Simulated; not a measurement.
# SnO2 (rutile type): how the settings move a single-point run

How sensitive is a single-point run of SnO2 (rutile type) to its settings? A reference run comes first, then one run with altered input.

Method: reference: DFT, PBEsol, all-electron PAW with datasets made for the crystal, scalar-relativistic.

**What is known from experiment.**

X-ray diffraction on a spray-pyrolysed film annealed at 850 °C, which its authors take to be free of defects, gives a = 4.7431 Å, c = 3.1935 Å and a cell volume of 71.844 Å³ [2]. A nominally undoped polycrystalline film, evaluated from several diffraction lines, has a = 4.748 ± 0.003 Å and c = 3.191 ± 0.002 Å [5]. The two a values differ by less than twice the quoted error, and both cells are slightly larger than that of the standard powder with which [5] compares its film. Zero-point motion and thermal expansion make the real cell larger than a static one, by roughly a few tenths of a per cent in volume. EXAFS on a bulk reference powder puts the first Sn–O shell at about 2.05 Å [10].

Optical gaps come from Tauc plots of room-temperature film spectra. Undoped sol-gel films on glass give direct gaps of 3.75 eV after calcination at 673 K and 3.93 eV after 773 K [3]. An extrapolation to zero carrier concentration, through degenerate films that include Mn-doped and ion-irradiated material, gives 3.99 eV [2]. All three exceed the usual fundamental gap of roughly 3.6 eV. That gap is direct but dipole-forbidden, so a Tauc plot for allowed transitions tends to read higher, and the calculated absorption onset is a better partner for these values than the smallest band separation. The refractive index of polycrystalline films grown by atomic layer deposition is 2.04–2.06 at 633 nm, from ellipsometry [7].

Raman spectra of a hot-pressed pellet show the E_g mode at about 478 cm⁻¹ and B₂g at about 776 cm⁻¹ [4]. For undoped and Co-doped nanocrystalline films on glass, weak peaks at 452 and 780 cm⁻¹ are given the same assignments [3]; the first is unusually low for E_g, so the pellet value is preferable. With silver nanoparticles on the pellet, an intense peak appears at about 615 cm⁻¹, tentatively assigned to an infrared-active E_u TO mode [4]. Infrared bands lie at 538 and 640 cm⁻¹ in cassiterite powder conditioned in water [6], and at 245, 282.5 and 469 cm⁻¹ in undoped and Al-doped films on silicon [5].

In photoemission, a sintered reference has Sn 3d₅/₂ at 487.1 eV and O 1s at 531.1 eV [9]; their separation, 44.0 eV, does not depend on the energy zero. The valence band edge of an unsputtered film, extrapolated linearly, lies 3.70 ± 0.05 eV below the Fermi level [8]. X-ray absorption of films shows O K peaks at 533.6, 536.3, 537.7 and 539.6 eV, the first assigned to O 2p states mixed with Sn 5s and the others to mixing with Sn 5p; the Sn 3d₅/₂ edge has peaks near 491, 493 and 495 eV [7].

¹¹⁹Sn Mössbauer spectra of a powder give an isomer shift of 0.08 ± 0.01 mm/s relative to BaSnO₃ at 20 K, and a quadrupole splitting of 0.54 ± 0.01 mm/s, smaller than the line width and stable from 20 to 300 K [1]. The absorption area yields a Debye temperature of 382 K for the tin site [1].

Sources

[1] "Debye Temperature Evaluation for Secondary Battery Cathode of α-SnxFe1−xOOH Nanoparticles Derived from the 57Fe- and 119Sn-Mössbauer Spectra" (2024, doi:10.3390/ijms25052488)
[2] "Swift Heavy Ion Irradiation Induced Modifications in Structural, Microstructural, Electrical and Magnetic Properties of Mn Doped $SnO_{2}$ Thin Films" (2015, arXiv:1512.06119)
[3] "The Impact of Co Doping and Annealing Temperature on the Electrochemical Performance and Structural Characteristics of SnO2 Nanoparticulate Photoanodes" (2022, doi:10.3390/ma15196534)
[4] "Surface-enhanced Raman scattering of SnO$_{2}$ bulk material and colloidal solutions" (2011, arXiv:1112.1813)
[5] "SnO2 Films Deposited by Ultrasonic Spray Pyrolysis: Influence of Al Incorporation on the Properties" (2019, doi:10.3390/molecules24152797)
[6] "Inhibition mechanism of Ca2+, Mg2+ and Fe3+ in fine cassiterite flotation using octanohydroxamic acid" (2018, doi:10.1098/rsos.180158)
[7] "Properties of tin oxide films grown by atomic layer deposition from tin tetraiodide and ozone" (2023, doi:10.3762/bjnano.14.89)
[8] "Valence Band Onset and Valence Plasmons of SnO2 and In2-xSnx O3 Thin Films" (2014, arXiv:1406.3211)
[9] "Gas sensing properties of individual SnO2 nanowires and SnO2 sol–gel nanocomposites" (2019, doi:10.3762/bjnano.10.136)
[10] "Identification of Active and Spectator Sn Sites in Sn-β Following Solid-State Stannation, and Consequences for Lewis Acid Catalysis" (2015, doi:10.1002/cctc.201500545)

The runs below aren't set against these values.

**1. The system as given**

Symmetry: P4_2/mnm, No. 136, tetragonal system. Conventional cell: a = 3.858 Å, b = 3.858 Å, c = 3.043 Å, α = 90.00°, β = 90.00°, γ = 90.00°. Sn (site symmetry mmm) is surrounded by 6 O at 1.72 to 1.83 Å. O (site symmetry m2m) has 3 Sn at 1.72 to 1.83 Å in its first shell of neighbours.

As a file:

```cif
data_structure
_symmetry_space_group_name_H-M 'P4_2/mnm'
_symmetry_Int_Tables_number 136
_cell_length_a 3.8579
_cell_length_b 3.8579
_cell_length_c 3.0431
_cell_angle_alpha 90.000
_cell_angle_beta 90.000
_cell_angle_gamma 90.000
_cell_volume 45.29
loop_
_atom_site_label
_atom_site_type_symbol
_atom_site_symmetry_multiplicity
_atom_site_Wyckoff_symbol
_atom_site_fract_x
_atom_site_fract_y
_atom_site_fract_z
_atom_site_occupancy
Sn1 Sn 2 a 0.00000 0.00000 0.00000 1
O1 O 4 f 0.31463 0.31463 0.00000 1
```

**2. The reference run**

input.yaml reads:

```yaml
crystal:
  lattice:
    - [3.8578608747, 0.0, 0.0]
    - [0.0, 3.8578608747, 0.0]
    - [0.0, 0.0, 3.0430833636]
  atoms:
    - { symbol: Sn, position: [0.0, 0.0, 0.0] }
    - { symbol: Sn, position: [0.5, 0.5, 0.5] }
    - { symbol: O, position: [0.3146334007, 0.3146334007, 0.0] }
    - { symbol: O, position: [0.6853665993, 0.6853665993, 0.0] }
    - { symbol: O, position: [0.8146334007, 0.1853665993, 0.5] }
    - { symbol: O, position: [0.1853665993, 0.8146334007, 0.5] }
kpoints:
  mp_grid: { grid: [8, 8, 11] }
scf:
  occupations: { method: fermi_dirac, width: 0.1 }
hamiltonian:
  xc: pbesol
  pseudopotentials: { kind: all_electron, datasets: crystal }
output:
  forces: true
  stress: true
  eigenvalues: true
```

The run is started by

```console
$ dft run input.yaml --threads 2 --pin off --max-ram 5120MiB --backend cpu --events-out ev --progress --plain --runs-dir out
```

The main lines of its log:

```text
[...]
Basis set: ecut = 700 eV, 1929 PW (Γ), exchange–correlation on 72×72×54 points (8 copies of the dense FFT grid, shifted against one another)
[...]
k-points: 90 of 704
[...]
SCF iter   1: F=—  HF=-344190.535245 eV  |F-HF|=—  |Δ(HF+E_count)|=         —  Δρ=2.74e-1  dr2=2.49e1  ethr=4.66e-2  ⟨swp⟩=2.7  Hψ=15550  notcnv=0
preconditioner: auto → Resta (q_TF=auto, 2.792 Å⁻¹)  ε∞=3.7  [insulator: Δε(μ)=7.228 eV  Ē_g=24.006 eV  σ=0.100 eV  W_gap=1.00  n_scr=18 (ndim 8)  ℏωp=39.8 eV  f_vac=0.000  D(μ)=0.00/eV (n_scr^D=0)  ε∞_Penn≈3.7]
[...]
SCF iter   2: F=—  HF=-344182.719762 eV  |F-HF|=—  |Δ(HF+E_count)|=    7.82e0  Δρ=6.77e-2  dr2=1.48e0  ethr=2.88e-3  ⟨swp⟩=2.9  Hψ=12997  notcnv=0  defer=24
[...]
SCF iter   7: F=—  HF=-344182.276011 eV  |F-HF|=—  |Δ(HF+E_count)|=   8.87e-6  Δρ=5.72e-5  dr2=1.03e-6  ethr=2.58e-8  ⟨swp⟩=2.4  Hψ=5293  notcnv=0  defer=5
SCF iter   8: F=-344182.276011 eV  HF=-344182.276011 eV  |F-HF|=7.57e-9  |Δ(HF+E_count)|=   4.49e-7  Δρ=1.20e-5  dr2=3.26e-8  ethr=1.98e-9  ⟨swp⟩=3.1  Hψ=6299  notcnv=0  defer=5
[...]
SCF converged after 8 iterations
Free energy (F): -344182.276014 eV
[...]
E sigma→0 (E₀):  -344182.276014 eV
[...]
Fermi energy:    25.811080 eV
[...]
  P = ⅓ Tr σ = 264.7684 GPa (2647.684 kbar)
[...]
```

Run time: 76 s. Hardware: 2 threads of Intel Xeon at 2.50GHz (Skylake/Cascade Lake), shared host; peak memory 1.4 GiB.

**3. Changed: occupations.method tetrahedron_uncorrected, xc revpbe, width left out**

input.yaml, as its differences from that of step 2:

```diff
@@ -15,5 +15,5 @@
 scf:
-  occupations: { method: fermi_dirac, width: 0.1 }
+  occupations: { method: tetrahedron_uncorrected }
 hamiltonian:
-  xc: pbesol
+  xc: revpbe
   pseudopotentials: { kind: all_electron, datasets: crystal }
```

The run is started by

```console
$ dft run input.yaml --threads 2 --pin off --max-ram 5120MiB --backend cpu --events-out ev --progress --plain --runs-dir out
```

What it wrote:

```text
hamiltonian.pseudopotentials.datasets: crystal makes datasets for this crystal and solves the spheres of its atoms anew in each pass: cutoff 700.0 eV, the density's 2800.0 eV; for an error of 0.50 meV an atom under PBE, 3.0 meV for the cell; an energy difference from a run of another recipe may be off by several times the error for the cell, under r2SCAN by more, where some 0.1 meV an atom stays at smaller errors; O in spheres of 0.757 Å, 6 of its electrons in bands; Sn in spheres of 0.953 Å, 14 of its electrons in bands, 8 on its site; only band paths and densities of states list, in semicore columns, the levels of the semicore shells that are solved separately: 4s of Sn, 4p of Sn
Engine: dft
Pseudopotentials: kind: all_electron
Pseudopotential: Sn, paw, valence charge 22, recommended cutoff 700 eV (normal), Koelling and Harmon's equation, gaussian nucleus
Pseudopotential: O, paw, valence charge 6, recommended cutoff 700 eV (normal), Koelling and Harmon's equation, gaussian nucleus
Functional definition: revPBE
  parameter kappa = 1.245
  parameter beta = 0.06672455060314922
  exchange = pbe_x(kappa = kappa, mu = beta*pi^2/3)
  correlation = pbe_c(beta = beta)
davidson cushion auto → on  (no smearing: the cushion is to keep the highest requested band from converging to the state above it; pin scf.eigensolver.cushion to override)
Crystal: 6 atoms, lattice volume = 45.290 Å³
Basis set: ecut = 700 eV, 1929 PW (Γ), exchange–correlation on 72×72×54 points (8 copies of the dense FFT grid, shifted against one another)
Bands: 32, of which v1, the nominal top of the filled ones, is band 26 counted from 1 (25 counted from 0)
Symmetry: 16 space group operations
Space group: P42/mnm (ITA 136), of the structure as read, at distance tolerance 3.6e-5 Å
k-points: 90 of 704
Non-local potential: Sn, projectors of the file, l = 0: 1, l = 1: 1, l = 2: 2
Non-local potential: O, projectors of the file, l = 0: 1, l = 1: 1
PAW form: soft (Blöchl's): semilocal exchange-correlation on the pseudo side does not see the compensation charge
PAW one-centre angular grid: Sn, 590 points (default); XC on its mesh's 1741 points in the sphere
PAW one-centre angular grid: O, 110 points (default); XC on its mesh's 1851 points in the sphere
Initial density: superposition of atomic densities (neutral atoms: chi_scale 0, normalization atom)
Initial wavefunctions: pseudopotential atomic-orbital guess
Functional: x = revpbe(κ = 1.245, μ = 0.2195149727645171), c = pbe(β = 0.06672455060314922)
iter 1 solved again at ethr=5.12e-2 eV; its pass at ethr=1.00e-1 eV (dr2=2.66e1 eV) is discarded
SCF iter   1: F=—  HF=-344380.626476 eV  |F-HF|=—  |Δ(HF+E_count)|=         —  Δρ=2.88e-1  dr2=2.73e1  ethr=5.12e-2  ⟨swp⟩=2.7  Hψ=16637  notcnv=0
preconditioner: auto → Resta (q_TF=auto, 2.792 Å⁻¹)  ε∞=3.7  [insulator: Δε(μ)=7.376 eV  Ē_g=24.220 eV  n_scr=18 (ndim 8)  ℏωp=39.8 eV  f_vac=0.000  ε∞_Penn≈3.7]
iter 2 solved again at ethr=3.39e-3 eV; its pass at ethr=5.12e-2 eV (dr2=1.76e0 eV) is discarded
SCF iter   2: F=—  HF=-344372.258587 eV  |F-HF|=—  |Δ(HF+E_count)|=    8.37e0  Δρ=7.34e-2  dr2=1.74e0  ethr=3.39e-3  ⟨swp⟩=2.3  Hψ=13255  notcnv=0  defer=5
SCF iter   3: F=—  HF=-344371.888121 eV  |F-HF|=—  |Δ(HF+E_count)|=   3.70e-1  Δρ=3.37e-2  dr2=1.95e-1  ethr=3.35e-3  ⟨swp⟩=3.0  Hψ=6661  notcnv=0  defer=1
SCF iter   4: F=—  HF=-344371.899045 eV  |F-HF|=—  |Δ(HF+E_count)|=   1.09e-2  Δρ=4.29e-3  dr2=4.60e-3  ethr=3.75e-4  ⟨swp⟩=3.1  Hψ=7810  notcnv=0  defer=5
SCF iter   5: F=—  HF=-344371.904377 eV  |F-HF|=—  |Δ(HF+E_count)|=   5.33e-3  Δρ=9.14e-4  dr2=2.11e-4  ethr=8.84e-6  ⟨swp⟩=3.3  Hψ=9100  notcnv=0  defer=5
SCF iter   6: F=—  HF=-344371.904454 eV  |F-HF|=—  |Δ(HF+E_count)|=   7.68e-5  Δρ=3.31e-4  dr2=2.86e-5  ethr=4.05e-7  ⟨swp⟩=3.2  Hψ=9331  notcnv=0  defer=7
SCF iter   7: F=—  HF=-344371.904492 eV  |F-HF|=—  |Δ(HF+E_count)|=   3.80e-5  Δρ=9.81e-5  dr2=3.14e-6  ethr=5.49e-8  ⟨swp⟩=3.2  Hψ=7490  notcnv=0  defer=6
SCF iter   8: F=—  HF=-344371.904496 eV  |F-HF|=—  |Δ(HF+E_count)|=   4.09e-6  Δρ=2.09e-5  dr2=1.10e-7  ethr=6.04e-9  ⟨swp⟩=3.2  Hψ=8720  notcnv=0  defer=5
SCF iter   9: F=-344371.904496 eV  HF=-344371.904496 eV  |F-HF|=2.85e-9  |Δ(HF+E_count)|=   1.72e-7  Δρ=2.44e-6  dr2=1.95e-9  ethr=2.11e-10  ⟨swp⟩=4.1  Hψ=8902  notcnv=0  defer=11
SCF 1 converged in 9 iterations: F = -344371.904500 eV  dr2 = 1.95e-9
  Residual-converged pass: ⟨swp⟩=3.0  Hψ=6605  notcnv=0  max |occ|·‖R‖ = 6.6e-6 eV (tolerance 6.7e-6 eV)  dr2=1.95e-9  dr2_onsite=5.81e-10  max |Δocc| = 0.0e0
SCF converged after 9 iterations
Free energy (F): -344371.904500 eV
Harris-Foulkes:  -344371.904500 eV  (|F-HF|=2.85e-9)
Internal energy: -344371.904500 eV  (E = F + TS)
E sigma→0 (E₀):  -344371.904500 eV
Past the cutoff: the bands carry plane waves up to 1.75 times it, of which those up to 1.5 times it add -0.000125 eV an atom, each by itself; the spheres take 0.000152 eV an atom off the energy for waves past 1.75 times it
By the cutoff:   a pressure is off by up to 0.009 GPa (1.2 times the spheres' own share and the shells' term, over an atom's volume, and 0.004 GPa: a bound that held against runs at twice the plane waves)
Past the cutoffs: a stress includes 0.0045 GPa for waves and charges beyond them, in addition to the slope of what the spheres take
In the spheres:  the bands' charges fall short by 7.7e-7 e at most (sound up to 1e-3), those of shells solved beside the bands by 6.4e-7 e (sound up to 5e-4)
Fermi energy:    23.099056 eV
--- Per-component energies (eV) ---
  The terms above E_closure are by the made datasets' own strengths, without shells solved beside the bands.
--- Forces (eV/Å), atoms counted from 1 ---
  atom   1  Sn     0.00000000    -0.00000000     0.00000000
  atom   2  Sn     0.00000000     0.00000000     0.00000000
  atom   3  O      0.00837855     0.00837855     0.00000000
  atom   4  O     -0.00837855    -0.00837855     0.00000000
  atom   5  O      0.00837855    -0.00837855     0.00000000
  atom   6  O     -0.00837855     0.00837855     0.00000000
  max |Σ_I F_I| component: 1.04e-17 eV/Å
--- Stress (GPa, compression-positive) ---
      283.599932       0.000000       0.000000
        0.000000     283.599932       0.000000
        0.000000       0.000000     284.753763
  P = ⅓ Tr σ = 283.9845 GPa (2839.845 kbar)
  It holds what live shells' own plane waves past their cutoff add
--- Band table (eV; the first three rows and the last of 90) ---
  k-point 0: bands = ["-1.4855", "-1.4717", "1.5115", "2.0360", "2.1378", "2.1378", "2.4567", "3.1064", "3.1440", "3.1440", "3.2753", "3.4955", "3.4955", "8.7446", "13.7271", "14.8002", "17.1407", "17.2352", "17.2352", "18.9021", "20.7185", "20.9893", "20.9893", "21.0833", "21.0833", "21.5284", "28.8403", "29.6410", "29.6410"]
  k-point 1: bands = ["-1.4088", "-1.3863", "1.5440", "1.8053", "1.8053", "2.0843", "2.4751", "3.0071", "3.0071", "3.0986", "3.2718", "4.0377", "4.0377", "8.5410", "13.0748", "15.4888", "17.1898", "17.3558", "17.3558", "18.3171", "20.3629", "20.3629", "20.8146", "21.3140", "21.3140", "21.3714", "29.1608", "30.0444", "30.0444"]
  k-point 2: bands = ["-1.2338", "-1.1154", "1.2394", "1.2394", "1.6569", "2.2235", "2.5275", "2.9124", "2.9124", "3.0747", "3.2604", "4.9092", "4.9092", "7.9026", "12.3323", "16.4211", "17.0779", "17.3392", "17.6955", "17.6955", "19.3660", "19.3660", "20.7401", "20.9417", "21.3144", "21.3144", "30.0278", "30.9361", "31.0458"]
  k-point 89: bands = ["-0.3684", "-0.3684", "0.0351", "0.0351", "2.6564", "2.6564", "2.9697", "2.9697", "3.0160", "3.0160", "4.6869", "4.6869", "6.6960", "6.6960", "11.2300", "11.2300", "14.5573", "14.5573", "20.0626", "20.0626", "20.4950", "20.4950", "20.6525", "20.6525", "20.8220", "20.8220", "32.4886", "32.4886", "33.5704"]
```

Wall time 91 s (2 threads of Intel Xeon at 2.50GHz (Skylake/Cascade Lake), shared host); peak memory 1.5 GiB.

Total energies don't compare across a change of functional; the pressure goes from 264.8 to 284.0 GPa and the gap on the mesh goes from 5.57 to 5.74 eV. The smearing changed too.

**4. Comparison**

| run | ending | energy change | pressure (GPa) | gap (eV) | force (eV/Å) | cycles | time |
| --- | --- | --- | --- | --- | --- | --- | --- |
| reference | converged | - | 264.8 | 5.57 | 0.03 | 8 | 76 s |
| 1: occupations.method tetrahedron_uncorrected, xc revpbe, width left out | converged | not comparable | 284.0 | 5.74 | 0.01 | 9 | 91 s |

Residual by cycle in the longest SCF loop of each run; runs are numbered as in the table. The quantity is the density residual dr2, in eV.

| cycle | reference | run 1 |
| --- | --- | --- |
| 1 | 24.9 | 27.3 |
| 2 | 1.48 | 1.74 |
| 3 | 0.171 | 0.195 |
| 4 | 0.00298 | 0.0046 |
| 5 | 1.3e-4 | 2.1e-4 |
| 6 | 1.3e-5 | 2.9e-5 |
| 7 | 1.0e-6 | 3.1e-6 |
| 8 | 3.3e-8 | 1.1e-7 |
| 9 | - | 2.0e-9 |

What this shows: After a change of functional the difference of the totals has no physical meaning; the pressure goes from 264.8 to 284.0 GPa and the gap on the mesh goes from 5.57 to 5.74 eV. The smearing changed too. The structure is not at rest: the sound run finds 265 GPa, so these are no properties of the relaxed crystal. 

These are semilocal Kohn-Sham gaps, which aren't the measured quantity. Such gaps usually fall short of the measured ones. Spin-orbit coupling is left out, though the cell holds Sn; it can move the gap.
